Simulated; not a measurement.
**AlGaH (doublet): correlated methods under varied settings at distance Al1–Ga2 = 3.735 Å**

Aim: run AlGaH (doublet) at one geometry under a spread of methods and options, and see what each costs and gives.

Computed with an electronic-structure code, Gaussian basis. Level: the settings change from run to run.

15 further runs of the same task are left out: 14 that didn't finish, 1 set aside as unsound or not needed.

### Step 1. The system

The geometry derives from a PBE0/def2-TZVP stationary point (not a proven minimum). One bond is set to the value named and the two fragments are kept rigid. No spin-orbit coupling is included. The filled d shell of Ga may be among the frozen orbitals whatever the setting's name suggests; the logs give the count.

3 atoms, charge 0, spin multiplicity 2.

Atoms are counted from 1 here; the program's logs count them from 0.

Bond lengths: Al1–H3 1.622 Å.

Coordinates:

```xyz
3
AlGaH
Al    0.00000    0.00000    0.70440
Ga    0.00000    0.00000   -3.03060
H     0.00000    0.00000    2.32620
```

### Step 2. MP2 on ROHF/6-31G

Input file in.yaml:

```yaml
crystal:
  periodic: [false, false, false]
  atoms:
    - {symbol: Al, position_ang: [0.000000, 0.000000, 0.704400]}
    - {symbol: Ga, position_ang: [0.000000, 0.000000, -3.030600]}
    - {symbol: H, position_ang: [0.000000, 0.000000, 2.326200]}
basis:
  gaussian: {orbitals: 6-31G}
magnetization: {spin_polarized: false, initial_magnetization: 1}
correlation: {method: mp2, electrons: all}
accuracy: high
output: {forces: true}
```

Launch:

```bash
dft run in.yaml --threads 1 --pin off --events-out ev --progress --plain --max-ram 2393MiB
```

The program printed:

```text
Functional definition: HF
  name "HF"
  cite "Fock, Z. Phys. 61, 126 (1930) doi:10.1007/BF01340294"
  parent pbe
  exchange = exact_x
  correlation = 0
717 factors; integrals over basis functions are off by at most 4.2e-9 eV
mean field evaluation 1: about -58920.4759 eV, gradient 6.9e0 eV
mean field evaluation 2: about -58920.4924 eV, gradient 6.9e0 eV
mean field evaluation 4: about -58921.3990 eV, gradient 1.8e0 eV
mean field evaluation 8: about -58921.5410 eV, gradient 6.0e-1 eV
mean field evaluation 16: about -58921.5482 eV, gradient 3.6e-9 eV
mean field evaluation 32: about -58921.5482 eV, gradient 9.3e-9 eV
mean field evaluation 64: about -58920.9778 eV, gradient 4.1e-1 eV
mean field evaluation 96: about -58921.3960 eV, gradient 1.8e0 eV
mean field evaluation 128: about -58921.5482 eV, gradient 7.1e-2 eV
mean field -58921.54821670 eV, -2165.3269585040 hartree, gradient 1.7e-8 eV, S^2 0.750000; 10 other end points of the search recorded, 0 dependent functions left out
mean field evaluation 160: about -58921.5580 eV, gradient 3.7e-2 eV
mean field evaluation 192: about -58921.5554 eV, gradient 2.2e-1 eV
mean field evaluation 224: about -58921.5549 eV, gradient 3.0e-1 eV
reference -58921.54821670 eV, -2165.3269585040 hartree; 23, 22 occupied and 21, 22 virtual orbitals, 717 factors
second order -7.33531326 eV of doubles, -0.00714396 eV of singles
the calculation of the forces begins
Total energy: -58928.89067392 eV, -2165.5967888298 hartree
Atom 0 at     0.000000     0.000000     0.704400 Å, force    -0.000000    -0.000000    -1.022268 eV/Å
Atom 1 at     0.000000     0.000000    -3.030600 Å, force     0.000000     0.000000     0.260544 eV/Å
Atom 2 at     0.000000     0.000000     2.326200 Å, force     0.000000     0.000000     0.761724 eV/Å
Dipole moment:    -0.000000    -0.000000     0.212774 e Å
```

Run time: 4.5 s. Hardware: 1 thread of Arm Neoverse V2, shared host.

### Step 3. CASSCF(5,3)/6-31G

in.yaml, as its differences from that of step 2:

```diff
@@ -9,4 +9,3 @@
 magnetization: {spin_polarized: false, initial_magnetization: 1}
-correlation: {method: mp2, electrons: all}
-accuracy: high
-output: {forces: true}
+correlation: {active_space: {window: {electrons: 5, orbitals: 3}}}
+scf: {lower_state_search: off}
```

The command is unchanged.

The program printed:

```text
Functional definition: HF
  name "HF"
  cite "Fock, Z. Phys. 61, 126 (1930) doi:10.1007/BF01340294"
  parent pbe
  exchange = exact_x
  correlation = 0
these checks for a lower state are left out or cut short: stability, starts, cluster_reference, orbital_swaps, neighbouring_geometries, increment
420 factors; integrals over basis functions are off by at most 4.4e-4 eV
mean field evaluation 1: about -58920.4838 eV, gradient 6.9e0 eV
mean field evaluation 2: about -58920.4921 eV, gradient 6.9e0 eV
mean field evaluation 4: about -58921.3971 eV, gradient 1.8e0 eV
mean field evaluation 8: about -58921.5481 eV, gradient 7.7e-2 eV
mean field -58921.54814304 eV, -2165.3269557968 hartree, gradient 1.0e-6 eV, S^2 0.750000; 0 other end points of the search recorded, 0 dependent functions left out
reference -58921.54814304 eV, -2165.3269557968 hartree; 23, 22 occupied and 21, 22 virtual orbitals, 420 factors
state -58921.54814304 eV, -2165.3269557968 hartree
Total energy: -58921.54814304 eV, -2165.3269557968 hartree
Checks for a lower state left out: stability, starts, cluster_reference, orbital_swaps, neighbouring_geometries, increment
```

Wall time 0.39 s (1 thread of Arm Neoverse V2, shared host).

From the report: 3 determinants; active occupations 2.00, 2.00, 1.00. With so small a space the active step adds no correlation: the energy is the mean field's.

### Step 4. MP2 on UHF/def2-SVP

Input file in.yaml:

```yaml
crystal:
  periodic: [false, false, false]
  atoms:
    - {symbol: Al, position_ang: [0.000000, 0.000000, 0.704400]}
    - {symbol: Ga, position_ang: [0.000000, 0.000000, -3.030600]}
    - {symbol: H, position_ang: [0.000000, 0.000000, 2.326200]}
basis:
  gaussian: {orbitals: def2-SVP}
magnetization: {spin_polarized: true, initial_magnetization: 1}
correlation: {method: mp2, electrons: outside_noble_gas}
accuracy: high
output: {forces: true}
```

Launched as before.

The program printed, shortened:

```text
Functional definition: HF
  name "HF"
  cite "Fock, Z. Phys. 61, 126 (1930) doi:10.1007/BF01340294"
  parent pbe
[...]
882 factors; integrals over basis functions are off by at most 6.1e-9 eV
[...]
mean field -58922.21018194 eV, -2165.3512852776 hartree, gradient 2.8e-8 eV, S^2 0.795277; 18 other end points of the search recorded, 0 dependent functions left out
19 core orbitals not correlated: weight in the atoms' cores, before any rotation towards them, 1.000 or more for the frozen orbitals, at most 0.000 for the correlated occupied ones
reference -58922.21018194 eV, -2165.3512852776 hartree; 4, 3 occupied and 32, 33 virtual orbitals, 882 factors
second order -2.21828053 eV of doubles, -0.00000000 eV of singles
[...]
WARN: the results are in doubt because the forces break the atoms' symmetry
Total energy: -58924.42846246 eV, -2165.4328055834 hartree
Atom 0 at     0.000000     0.000000     0.704400 Å, force     0.000000    -0.089685    -0.632915 eV/Å
Atom 1 at     0.000000     0.000000    -3.030600 Å, force    -0.000000     0.027153     0.275031 eV/Å
Atom 2 at     0.000000     0.000000     2.326200 Å, force     0.000000     0.062533     0.357884 eV/Å
Dipole moment:     0.000000     0.008466     0.434105 e Å
In doubt: the forces break the atoms' symmetry
```

Run time: 12 s. Hardware: 1 thread of Arm Neoverse V2, shared host.

From the report: ⟨S²⟩ of the determinant 0.795 (pure doublet: 0.75). The program marks this result as in doubt; its last lines say why.

### Step 5. CCSDT/def2-SVP

in.yaml, as its differences from that of step 4:

```diff
@@ -9,4 +9,4 @@
 magnetization: {spin_polarized: true, initial_magnetization: 1}
-correlation: {method: mp2, electrons: outside_noble_gas}
+hamiltonian: {xc: {name: PBE}}
+correlation: {method: ccsdt, electrons: outside_noble_gas}
 accuracy: high
-output: {forces: true}
```

Launched as before.

The program printed, shortened:

```text
Functional definition: PBE
  name "PBE"
  cite "Perdew, Burke & Ernzerhof, Phys. Rev. Lett. 77, 3865 (1996) doi:10.1103/PhysRevLett.77.3865"
  parent pbe
[...]
882 factors; integrals over basis functions are off by at most 6.1e-9 eV
[...]
mean field -58968.09996387 eV, -2167.0377036585 hartree, gradient 3.6e-8 eV, S^2 0.751888; 14 other end points of the search recorded, 0 dependent functions left out
19 core orbitals not correlated: weight in the atoms' cores, before any rotation towards them, 0.999 or more for the frozen orbitals, at most 0.000 for the correlated occupied ones
reference -58921.13284805 eV, -2165.3116939877 hartree; 4, 3 occupied and 32, 33 virtual orbitals, 882 factors
second order -2.57398015 eV of doubles, -0.29039694 eV of singles
cycle   1  -3.35208493 eV  change   -5.8e-1 eV  update   1.0e-1
[...]
cycle  36  -3.90082367 eV  change  -1.0e-10 eV  update  6.5e-10
WARN: these amplitudes may be one of several solutions (largest doubles amplitude 0.10, level shift 0.57 eV)
Total energy: -58925.03367172 eV, -2165.4550466134 hartree
```

Run time: 23 s. Hardware: 1 thread of Arm Neoverse V2, shared host.

From the report: ⟨S²⟩ of the determinant 0.752 (pure doublet: 0.75); correlation -3.9008 eV; T1 0.094; largest double amplitude 0.10. The orbitals are Kohn-Sham ones, so correlation energy and T1 don't compare with those on Hartree-Fock orbitals. The report flags that the cluster equations may have other roots.

### Step 6. MRCISD+Q(7,7)/6-31G

Input file in.yaml:

```yaml
crystal:
  periodic: [false, false, false]
  atoms:
    - {symbol: Al, position_ang: [0.000000, 0.000000, 0.704400]}
    - {symbol: Ga, position_ang: [0.000000, 0.000000, -3.030600]}
    - {symbol: H, position_ang: [0.000000, 0.000000, 2.326200]}
basis:
  gaussian: {orbitals: 6-31G, point_charges: [{charge: -0.50, position_ang: [3.340, 0.241, -0.876]}]}
magnetization: {spin_polarized: false, initial_magnetization: 1}
correlation: {method: fic_mrcisd_q, electrons: outside_noble_gas, active_space: {window: {electrons: 7, orbitals: 7}, states: [{multiplicity: 2, weights: [0.5, 1, 1]}]}}
accuracy: high
```

Launched as before.

The program printed:

```text
Functional definition: HF
  name "HF"
  cite "Fock, Z. Phys. 61, 126 (1930) doi:10.1007/BF01340294"
  parent pbe
  exchange = exact_x
  correlation = 0
717 factors; integrals over basis functions are off by at most 4.2e-9 eV
mean field evaluation 1: about -58920.7202 eV, gradient 6.8e0 eV
mean field evaluation 2: about -58920.7361 eV, gradient 6.8e0 eV
mean field evaluation 4: about -58921.6361 eV, gradient 1.8e0 eV
mean field evaluation 8: about -58921.7586 eV, gradient 4.4e-1 eV
mean field evaluation 16: about -58921.7621 eV, gradient 2.1e-8 eV
mean field evaluation 32: about -58921.6631 eV, gradient 1.3e0 eV
mean field evaluation 64: about -58921.5748 eV, gradient 2.8e-2 eV
mean field evaluation 96: about -58919.8993 eV, gradient 6.9e0 eV
mean field -58921.76213830 eV, -2165.3348199777 hartree, gradient 2.0e-8 eV, S^2 0.750000; 10 other end points of the search recorded, 0 dependent functions left out
[... 1 line left out ...]
state -58922.48411729 eV, -2165.3613522162 hartree
state -58922.42321270 eV, -2165.3591140138 hartree
state -58921.99495119 eV, -2165.3433756937 hartree
contracted CI cycle   1: correlation 0.00000000 eV, 0.0000000000 hartree, residual 5.60e0 eV
contracted CI cycle   2: correlation -1.15588904 eV, -0.0424781388 hartree, residual 2.10e0 eV
contracted CI cycle   3: correlation -1.29414091 eV, -0.0475588013 hartree, residual 8.15e-1 eV
contracted CI cycle   4: correlation -1.31243260 eV, -0.0482310084 hartree, residual 3.93e-1 eV
contracted CI cycle   5: correlation -1.31800969 eV, -0.0484359628 hartree, residual 1.84e-1 eV
contracted CI cycle   6: correlation -1.31951793 eV, -0.0484913896 hartree, residual 1.02e-1 eV
contracted CI cycle   7: correlation -1.31987034 eV, -0.0485043405 hartree, residual 4.82e-2 eV
contracted CI cycle   8: correlation -1.31995475 eV, -0.0485074423 hartree, residual 2.64e-2 eV
contracted CI cycle   9: correlation -1.31997434 eV, -0.0485081622 hartree, residual 1.29e-2 eV
contracted CI cycle  10: correlation -1.31997832 eV, -0.0485083085 hartree, residual 5.13e-3 eV
contracted CI cycle  11: correlation -1.31997891 eV, -0.0485083302 hartree, residual 1.61e-3 eV
contracted CI cycle  12: correlation -1.31997897 eV, -0.0485083324 hartree, residual 4.88e-4 eV
contracted CI cycle  13: correlation -1.31997897 eV, -0.0485083326 hartree, residual 1.76e-4 eV
contracted CI cycle  14: correlation -1.31997898 eV, -0.0485083326 hartree, residual 8.66e-5 eV
contracted CI cycle  15: correlation -1.31997898 eV, -0.0485083326 hartree, residual 4.03e-5 eV
contracted CI cycle  16: correlation -1.31997898 eV, -0.0485083326 hartree, residual 1.76e-5 eV
contracted CI cycle  17: correlation -1.31997898 eV, -0.0485083326 hartree, residual 6.47e-6 eV
contracted CI cycle  18: correlation -1.31997898 eV, -0.0485083326 hartree, residual 2.80e-6 eV
contracted CI cycle  19: correlation -1.31997898 eV, -0.0485083326 hartree, residual 1.42e-6 eV
contracted CI cycle  20: correlation -1.31997898 eV, -0.0485083326 hartree, residual 7.52e-7 eV
contracted CI cycle  21: correlation -1.31997898 eV, -0.0485083326 hartree, residual 4.04e-7 eV
contracted CI cycle  22: correlation -1.31997898 eV, -0.0485083326 hartree, residual 1.70e-7 eV
contracted CI cycle  23: correlation -1.31997898 eV, -0.0485083326 hartree, residual 6.49e-8 eV
state -58922.48411729 eV, -2165.3613522162 hartree; corrected -58923.95433948 eV, -2165.4153818850 hartree
contracted CI cycle   1: correlation 0.00000000 eV, 0.0000000000 hartree, residual 5.50e0 eV
contracted CI cycle   2: correlation -1.06037657 eV, -0.0389681202 hartree, residual 2.00e0 eV
contracted CI cycle   3: correlation -1.18555842 eV, -0.0435684685 hartree, residual 8.06e-1 eV
contracted CI cycle   4: correlation -1.20279742 eV, -0.0442019900 hartree, residual 3.67e-1 eV
contracted CI cycle   5: correlation -1.20723024 eV, -0.0443648931 hartree, residual 1.55e-1 eV
contracted CI cycle   6: correlation -1.20825777 eV, -0.0444026542 hartree, residual 8.06e-2 eV
[... 144 lines left out ...]
contracted CI cycle  15: correlation -1.31555700 eV, -0.0483458279 hartree, residual 1.72e-5 eV
contracted CI cycle  16: correlation -1.31555700 eV, -0.0483458279 hartree, residual 6.51e-6 eV
contracted CI cycle  17: correlation -1.31555700 eV, -0.0483458279 hartree, residual 2.56e-6 eV
contracted CI cycle  18: correlation -1.31555700 eV, -0.0483458279 hartree, residual 1.02e-6 eV
contracted CI cycle  19: correlation -1.31555700 eV, -0.0483458279 hartree, residual 4.67e-7 eV
contracted CI cycle  20: correlation -1.31555700 eV, -0.0483458279 hartree, residual 3.04e-7 eV
contracted CI cycle  21: correlation -1.31555700 eV, -0.0483458279 hartree, residual 2.22e-7 eV
contracted CI cycle  22: correlation -1.31555700 eV, -0.0483458279 hartree, residual 1.04e-7 eV
contracted CI cycle  23: correlation -1.31555700 eV, -0.0483458279 hartree, residual 4.38e-8 eV
state -58922.15376002 eV, -2165.3492118104 hartree; corrected -58923.60843000 eV, -2165.4026699461 hartree
contracted CI cycle   1: correlation 0.00000000 eV, 0.0000000000 hartree, residual 6.45e0 eV
contracted CI cycle   2: correlation -1.27486155 eV, -0.0468502979 hartree, residual 1.71e0 eV
contracted CI cycle   3: correlation -1.38080934 eV, -0.0507438074 hartree, residual 5.11e-1 eV
contracted CI cycle   4: correlation -1.39637253 eV, -0.0513157439 hartree, residual 3.03e-1 eV
contracted CI cycle   5: correlation -1.40785462 eV, -0.0517377029 hartree, residual 3.78e-1 eV
contracted CI cycle   6: correlation -1.42045518 eV, -0.0522007651 hartree, residual 2.91e-1 eV
contracted CI cycle   7: correlation -1.42478157 eV, -0.0523597570 hartree, residual 1.58e-1 eV
contracted CI cycle   8: correlation -1.42617438 eV, -0.0524109418 hartree, residual 9.41e-2 eV
contracted CI cycle   9: correlation -1.42655763 eV, -0.0524250258 hartree, residual 4.19e-2 eV
contracted CI cycle  10: correlation -1.42661702 eV, -0.0524272086 hartree, residual 1.41e-2 eV
contracted CI cycle  11: correlation -1.42662361 eV, -0.0524274505 hartree, residual 4.54e-3 eV
contracted CI cycle  12: correlation -1.42662449 eV, -0.0524274832 hartree, residual 2.15e-3 eV
contracted CI cycle  13: correlation -1.42662470 eV, -0.0524274907 hartree, residual 1.10e-3 eV
contracted CI cycle  14: correlation -1.42662476 eV, -0.0524274930 hartree, residual 7.04e-4 eV
contracted CI cycle  15: correlation -1.42662481 eV, -0.0524274947 hartree, residual 7.54e-4 eV
contracted CI cycle  16: correlation -1.42662484 eV, -0.0524274961 hartree, residual 5.15e-4 eV
contracted CI cycle  17: correlation -1.42662485 eV, -0.0524274964 hartree, residual 1.97e-4 eV
contracted CI cycle  18: correlation -1.42662486 eV, -0.0524274965 hartree, residual 8.81e-5 eV
contracted CI cycle  19: correlation -1.42662486 eV, -0.0524274965 hartree, residual 4.39e-5 eV
contracted CI cycle  20: correlation -1.42662486 eV, -0.0524274965 hartree, residual 1.52e-5 eV
contracted CI cycle  21: correlation -1.42662486 eV, -0.0524274965 hartree, residual 5.26e-6 eV
contracted CI cycle  22: correlation -1.42662486 eV, -0.0524274965 hartree, residual 2.14e-6 eV
contracted CI cycle  23: correlation -1.42662486 eV, -0.0524274965 hartree, residual 1.51e-6 eV
contracted CI cycle  24: correlation -1.42662486 eV, -0.0524274965 hartree, residual 1.61e-6 eV
contracted CI cycle  25: correlation -1.42662486 eV, -0.0524274965 hartree, residual 1.09e-6 eV
contracted CI cycle  26: correlation -1.42662486 eV, -0.0524274965 hartree, residual 4.42e-7 eV
contracted CI cycle  27: correlation -1.42662486 eV, -0.0524274965 hartree, residual 2.06e-7 eV
contracted CI cycle  28: correlation -1.42662486 eV, -0.0524274965 hartree, residual 9.41e-8 eV
contracted CI cycle  29: correlation -1.42662486 eV, -0.0524274965 hartree, residual 4.04e-8 eV
state -58921.45468664 eV, -2165.3235213376 hartree; corrected -58923.24461513 eV, -2165.3892999963 hartree
state -58922.48411729 eV, -2165.3613522162 hartree; corrected -58923.95433948 eV, -2165.4153818850 hartree
state -58922.42321270 eV, -2165.3591140138 hartree; corrected -58923.73444909 eV, -2165.4073010623 hartree
state -58921.99495119 eV, -2165.3433756937 hartree; corrected -58923.37753575 eV, -2165.3941847391 hartree
1 active orbitals were swapped for others, from the solution at -58921.91856700 eV, -2165.3405686265 hartree to that at -58922.12230301 eV, -2165.3480557868 hartree; typed "places" are swapped only where nearly empty or full, and so, without "given_window_search", are "orbital_numbers", "shells" and a window whose orbitals a file names under [Active]
1 active orbitals were swapped for others, from the solution at -58922.12230301 eV, -2165.3480557867 hartree to that at -58922.26406988 eV, -2165.3532656232 hartree; typed "places" are swapped only where nearly empty or full, and so, without "given_window_search", are "orbital_numbers", "shells" and a window whose orbitals a file names under [Active]
Total energy: -58923.63566183 eV, -2165.4036706975 hartree
```

It took 33 s on 1 thread of Arm Neoverse V2, shared host.

From the report: 1,225 determinants; active occupations (of the averaged states) 2.00, 1.97, 1.94, 0.42, 0.42, 0.23, 0.02.

### Step 7. The runs in one table

Where basis and cores are those of an earlier FCI/6-31G run (-58923.7066 eV), and the state is the same kind, the miss against it is given. † marks a result that the program doubts.

| level | correlated | functions | energy (eV) | from FCI (meV) | time |
| --- | --- | --- | --- | --- | --- |
| MP2 on ROHF/6-31G | all | 44 | -58928.8907 |  | 4.5 s |
| CASSCF(5,3)/6-31G |  | 44 | -58921.5481 | 2158.5 | 0.39 s |
| MP2 on UHF/def2-SVP † | outside noble gas | 55 | -58924.4285 |  | 12 s |
| CCSDT/def2-SVP (on PBE orbitals) † | outside noble gas | 55 | -58925.0337 |  | 23 s |
| MRCISD+Q(7,7)/6-31G (mean of several states, beside a point charge) | outside noble gas | 44 | -58923.6357 |  | 33 s |

### Step 8. Results

| quantity | value |
| --- | --- |
| runs | 5 |
| quickest | CASSCF(5,3)/6-31G, 0.39 s |
| slowest | MRCISD+Q(7,7)/6-31G (mean of several states, beside a point charge), 33 s |

**Reading.** Total energies in different bases, with other cores or another treatment of relativity can't be set against each other. MRCISD+Q(7,7)/6-31G (mean of several states, beside a point charge) took 83 times as long as CASSCF(5,3)/6-31G; the jobs differ in more than the method. Hartree-Fock, CASSCF and CASCI lack dynamic correlation by design.
